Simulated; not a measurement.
# F2H2NOTa: single points with varied inputs, part 2 of 2

Gaussian basis; the settings change from run to run.

**7. wB97/def2-mTZVPP**

Options: high accuracy.

The input, in.yaml:

```yaml
crystal:
  periodic: [false, false, false]
  atoms:
    - {symbol: N, position_ang: [-0.883191, 0.605158, 0.524020]}
    - {symbol: Ta, position_ang: [0.564495, -0.398260, -0.336620]}
    - {symbol: O, position_ang: [0.227984, -2.031659, 0.050951]}
    - {symbol: F, position_ang: [0.530437, -0.149877, -2.203312]}
    - {symbol: F, position_ang: [2.236846, 0.108263, 0.366253]}
    - {symbol: H, position_ang: [-1.628759, 0.188392, 1.061093]}
    - {symbol: H, position_ang: [-0.986712, 1.609985, 0.491815]}
basis:
  gaussian: {orbitals: def2-mTZVPP}
hamiltonian: {xc: {name: wB97}}
accuracy: high
output: {forces: true}
```

Command:

```sh
$ dft run in.yaml --threads 4 --pin off --events-out ev --progress --plain --max-ram 10444MiB
```

Output (excerpt; [...] marks lines left out):

```text
Functional definition: wB97
  name "wB97"
  cite "Chai & Head-Gordon, J. Chem. Phys. 128, 084106 (2008) doi:10.1063/1.2834918"
  cite "Becke, J. Chem. Phys. 107, 8554 (1997) doi:10.1063/1.475007"
[...]
  # The coefficients of nought are those of the uniform gas.
[...]
      + integral(e_c_pw_opposite_spin*poly(b97_u_opposite, 1, cos1, cos2, cos3, cos4))
2826 factors; integrals over basis functions are off by at most 1.0e-7 eV
699 factors; integrals over basis functions are off by at most 1.3e-8 eV
[...]
mean field -10563.94278888 eV, -388.2177369937 hartree, gradient 7.2e-8 eV, S^2 0.000000; 0 other end points of the search recorded, 0 dependent functions left out
[...]
reference -10563.94278784 eV, -388.2177369557 hartree; 24, 24 occupied and 118, 118 virtual orbitals, 2826 factors
Total energy: -10563.94278784 eV, -388.2177369557 hartree
Atom 0 at    -0.883191     0.605158     0.524020 Å, force    -0.183775     0.164124     0.105549 eV/Å
Atom 1 at     0.564495    -0.398260    -0.336620 Å, force    -0.231421    -0.219140     0.175491 eV/Å
Atom 2 at     0.227984    -2.031659     0.050951 Å, force    -0.001254    -0.171801     0.018118 eV/Å
Atom 3 at     0.530437    -0.149877    -2.203312 Å, force     0.007844     0.067366    -0.495966 eV/Å
Atom 4 at     2.236846     0.108263     0.366253 Å, force     0.451093     0.134403     0.171149 eV/Å
Atom 5 at    -1.628759     0.188392     1.061093 Å, force    -0.031438    -0.005631     0.021397 eV/Å
Atom 6 at    -0.986712     1.609985     0.491815 Å, force    -0.011049     0.030677     0.004262 eV/Å
Dipole moment:    -0.363018     0.644283     0.176370 e Å
```

Wall time 17 s (4 threads of Arm Neoverse V1, shared host); peak memory 0.9 GiB.

Largest force 0.501 eV/Å, dipole 3.65 D.

**8. B97M-V/def2-mTZVP**

This run has atoms shaken by 0.08 Å, the search for lower states set to off.

The input, in.yaml:

```yaml
crystal:
  periodic: [false, false, false]
  atoms:
    - {symbol: N, position_ang: [-0.828337, 0.644971, 0.518702]}
    - {symbol: Ta, position_ang: [0.439706, -0.173816, -0.411343]}
    - {symbol: O, position_ang: [0.215904, -1.873881, -0.034532]}
    - {symbol: F, position_ang: [0.441109, -0.112864, -2.241813]}
    - {symbol: F, position_ang: [2.178711, 0.132117, 0.306873]}
    - {symbol: H, position_ang: [-1.567647, 0.212720, 1.113292]}
    - {symbol: H, position_ang: [-1.055215, 1.629249, 0.459089]}
basis:
  gaussian: {orbitals: def2-mTZVP}
hamiltonian: {xc: {name: B97M-V}}
scf: {lower_state_search: off}
output: {forces: true}
```

Same command.

Output (excerpt; [...] marks lines left out):

```text
Functional definition: B97M-V
  name "B97M-V"
  cite "Mardirossian & Head-Gordon, J. Chem. Phys. 142, 074111 (2015) doi:10.1063/1.4907719"
  cite "Becke, J. Chem. Phys. 107, 8554 (1997) doi:10.1063/1.475007"
  cite "Vydrov & Van Voorhis, J. Chem. Phys. 133, 244103 (2010) doi:10.1063/1.3521275"
  # Of w^i u^j: cxij and so on, Table III.
[...]
  gx(w, u) = cx00 + cx01*u + cx02*u^2 + (cx10 + cx11*u)*w
  gss(w, u) = css00 + css02*u^2 + css10*w + (css32*w^3 + css42*w^4)*u^2
  gos(w, u) = cos00 + cos01*u + cos03*u^3 + cos10*w + cos32*w^3*u^2
[...]
      + integral(e_c_pw_mod_opposite_spin*gos(b97_w_opposite, b97_u_opposite)) + vv10(b, c)
[...]
1001 factors; their error is unknown
[...]
mean field -10561.38669142 eV, -388.1238021447 hartree, gradient 2.7e-6 eV, S^2 0.000000; 0 other end points of the search recorded, 0 dependent functions left out
[...]
reference -10561.38674888 eV, -388.1238042564 hartree; 24, 24 occupied and 99, 99 virtual orbitals, 1001 factors
Total energy: -10561.38674888 eV, -388.1238042564 hartree
Atom 0 at    -0.828337     0.644971     0.518702 Å, force    -6.967391     3.423901     4.643767 eV/Å
Atom 1 at     0.439706    -0.173816    -0.411343 Å, force     6.691142    -6.661183    -1.426175 eV/Å
Atom 2 at     0.215904    -1.873881    -0.034532 Å, force    -0.288760     1.425735    -0.187298 eV/Å
Atom 3 at     0.441109    -0.112864    -2.241813 Å, force    -0.294435     0.638016    -2.360688 eV/Å
Atom 4 at     2.178711     0.132117     0.306873 Å, force    -0.093874     0.540115    -0.047779 eV/Å
Atom 5 at    -1.567647     0.212720     1.113292 Å, force     0.958666     0.453059    -0.669544 eV/Å
Atom 6 at    -1.055215     1.629249     0.459089 Å, force    -0.005348     0.180357     0.047718 eV/Å
Dipole moment:    -0.663251     0.911706     0.187909 e Å
Checks for a lower state left out: stability, starts, cluster_reference, orbital_swaps, neighbouring_geometries, increment
```

Wall time 3.9 s (4 threads of Arm Neoverse V1, shared host).

Largest force 9.549 eV/Å, dipole 5.49 D.

**9. r2SCAN50/def2-TZVPD**

This run has charge +1, multiplicity 2.

The input, in.yaml:

```yaml
crystal:
  periodic: [false, false, false]
  atoms:
    - {symbol: N, position_ang: [-0.883191, 0.605158, 0.524020]}
    - {symbol: Ta, position_ang: [0.564495, -0.398260, -0.336620]}
    - {symbol: O, position_ang: [0.227984, -2.031659, 0.050951]}
    - {symbol: F, position_ang: [0.530437, -0.149877, -2.203312]}
    - {symbol: F, position_ang: [2.236846, 0.108263, 0.366253]}
    - {symbol: H, position_ang: [-1.628759, 0.188392, 1.061093]}
    - {symbol: H, position_ang: [-0.986712, 1.609985, 0.491815]}
basis:
  gaussian: {orbitals: def2-TZVPD}
total_charge: 1
magnetization: {spin_polarized: true, initial_magnetization: 1}
hamiltonian: {xc: {name: r2SCAN50}}
output: {forces: true}
```

Launched as before.

Output (excerpt; [...] marks lines left out):

```text
Functional definition: r2SCAN50
  name "r2SCAN50"
  cite "Bursch, Neugebauer, Ehlert & Grimme, J. Chem. Phys. 156, 134105 (2022) doi:10.1063/5.0086040"
  cite "Furness, Kaplan, Ning, Perdew & Sun, J. Phys. Chem. Lett. 11, 8208 (2020) doi:10.1021/acs.jpclett.0c02405"
  cite "Furness, Kaplan, Ning, Perdew & Sun, J. Phys. Chem. Lett. 11, 9248 (2020) doi:10.1021/acs.jpclett.0c03077"
  parent r2scan
[...]
1413 factors; their error is unknown
[...]
mean field -10546.14248846 eV, -387.5635880188 hartree, gradient 5.6e-5 eV, S^2 0.756160; 0 other end points of the search recorded, 0 dependent functions left out
[...]
reference -10546.14250322 eV, -387.5635885611 hartree; 24, 23 occupied and 194, 195 virtual orbitals, 1413 factors
Total energy: -10546.14250322 eV, -387.5635885611 hartree
Atom 0 at    -0.883191     0.605158     0.524020 Å, force    -3.193700     2.189938     1.901047 eV/Å
Atom 1 at     0.564495    -0.398260    -0.336620 Å, force     5.593891    -4.421822    -3.271005 eV/Å
Atom 2 at     0.227984    -2.031659     0.050951 Å, force     0.251675     2.562664    -0.424588 eV/Å
Atom 3 at     0.530437    -0.149877    -2.203312 Å, force    -0.265279    -0.208551     1.874704 eV/Å
Atom 4 at     2.236846     0.108263     0.366253 Å, force    -1.800514    -0.440778    -0.437351 eV/Å
Atom 5 at    -1.628759     0.188392     1.061093 Å, force    -0.409428    -0.106444     0.282613 eV/Å
Atom 6 at    -0.986712     1.609985     0.491815 Å, force    -0.176645     0.424993     0.074580 eV/Å
Dipole moment:    -1.304763     1.207314     0.745240 e Å
```

Wall time 12 s (4 threads of Arm Neoverse V1, shared host); peak memory 0.8 GiB.

Largest force 7.845 eV/Å, ⟨S²⟩ 0.756.

**10. r2SCANh/def2-mTZVP**

Options: finite nuclei, high accuracy, the search for lower states set to light.

Changes to in.yaml since step 9:

```diff
@@ -11,6 +11,5 @@
 basis:
-  gaussian: {orbitals: def2-TZVPD}
-total_charge: 1
-magnetization: {spin_polarized: true, initial_magnetization: 1}
-hamiltonian: {xc: {name: r2SCAN50}}
-output: {forces: true}
+  gaussian: {orbitals: def2-mTZVP, nuclear_model: gaussian}
+hamiltonian: {xc: {name: r2SCANh}}
+accuracy: high
+scf: {lower_state_search: light}
```

Launched as before.

Output (excerpt; [...] marks lines left out):

```text
Functional definition: r2SCANh
  name "r2SCANh"
  cite "Bursch, Neugebauer, Ehlert & Grimme, J. Chem. Phys. 156, 134105 (2022) doi:10.1063/5.0086040"
  cite "Furness, Kaplan, Ning, Perdew & Sun, J. Phys. Chem. Lett. 11, 8208 (2020) doi:10.1021/acs.jpclett.0c02405"
  cite "Furness, Kaplan, Ning, Perdew & Sun, J. Phys. Chem. Lett. 11, 9248 (2020) doi:10.1021/acs.jpclett.0c03077"
  parent r2scan
[...]
2434 factors; integrals over basis functions are off by at most 1.1e-7 eV
[...]
mean field -10560.79327300 eV, -388.1019944200 hartree, gradient 5.1e-8 eV, S^2 0.000000; 0 other end points of the search recorded, 0 dependent functions left out
reference -10560.79327396 eV, -388.1019944552 hartree; 24, 24 occupied and 99, 99 virtual orbitals, 2434 factors
Total energy: -10560.79327396 eV, -388.1019944552 hartree
```

Wall time 8 s (4 threads of Arm Neoverse V1, shared host); peak memory 0.64 GiB.

**11. The runs in one table**

```
                 level  charge  multiplicity  geometry  functions  energy (eV)     time
   r2SCAN/ANO-RCC-VTZP       0             1   relaxed        252  -433709.348  2.7 min
   revPBE/x2c-TZVPPall       0             1   relaxed        249  -433723.608    4.7 s
     wB97/x2c-TZVPPall       0             1   relaxed        249  -433717.044     12 s
rPW86-PBE/x2c-TZVPPall       0             1    shaken        249  -433811.063     10 s
  B2GP-PLYP/def2-TZVPD       0             1   relaxed        218   -10555.534     15 s
      wB97/def2-mTZVPP       0             1   relaxed        142   -10563.943     17 s
     B97M-V/def2-mTZVP       0             1    shaken        123   -10561.387    3.9 s
   r2SCAN50/def2-TZVPD       1             2   relaxed        218   -10546.143     12 s
    r2SCANh/def2-mTZVP       0             1   relaxed        123   -10560.793      8 s
```

**12. Results**

The summary covers parts 1 to 2.

| quantity | value |
| --- | --- |
| runs | 9 |
| quickest | B97M-V/def2-mTZVP, 3.9 s |
| slowest | r2SCAN/ANO-RCC-VTZP, 2.7 min |
| spread of total energies, same state and geometry | 423168.1 eV |
| dipole, same state and geometry | 3.47 to 3.74 D |

In words: r2SCAN/ANO-RCC-VTZP took 42 times as long as B97M-V/def2-mTZVP. The jobs differ in tasks and options as well as level. Total energies at one charge and spin differ by 423168 eV between levels, so only differences within one level mean anything. Some of these runs are scalar-relativistic and others not, which shifts the totals of all-electron atoms past neon by several eV an atom and more; core potentials, where a basis has them, take the core out of the total altogether. At the PBE0-D4/def2-TZVP geometry and in the same state, the sound runs without point charges leave forces up to 1.02 eV/Å (B2GP-PLYP/def2-TZVPD), against 10.5 eV/Å where the atoms were moved. At that geometry and state the dipole changes by 8 % between the lowest and highest value.
